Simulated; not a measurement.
## MnCo: the effect of functional

Crystal: MnCo.

```xyz
2
Lattice="2.8912 0.0000 0.0000 0.0000 2.8912 0.0000 0.0000 0.0000 2.8912" Properties=species:S:1:pos:R:3 pbc="T T T"
Co    1.4456    1.4456    1.4456
Mn    0.0000    0.0000    0.0000
```

The cell comes from a database or a generator and needn't be the stable form of this composition.

The cell isn't the ideal one: volume scaled by 1.04.

Alike in all runs:

| Quantity | Value |
| --- | --- |
| Program | unnamed code |
| Task | single point |
| Potentials or basis | all-electron LAPW, scalar-relativistic |
| Cutoff | 301 eV (chosen from the basis error) |
| Basis error allowed | 0.001 eV/atom |
| k mesh | 9 × 9 × 9 |
| Occupations | fermi-dirac, width 0.05 eV |
| Spin | collinear spin, ferromagnetic start |
| Starting moments | [2.0, 4.0] μB |

| functional | pressure (GPa) | moment (μB) |
| --- | --- | --- |
| LDA | -23.0 | 4.04 |
| PBEsol | -15.8 | 4.05 |
| r2SCAN | ? | ? |

What does the run with functional r2SCAN give?

Pressure -8.9 GPa; moment 4.07 μB.

Wall time of the runs with 2 atoms in the input: LDA single point, 22 s; PBEsol single point, 23 s; r2SCAN single point, 61 s. They ran on 2 threads of Intel Xeon Platinum 8259CL (Skylake/Cascade Lake). This isn't a like-for-like benchmark. The hosts were shared, and the program was a development build.
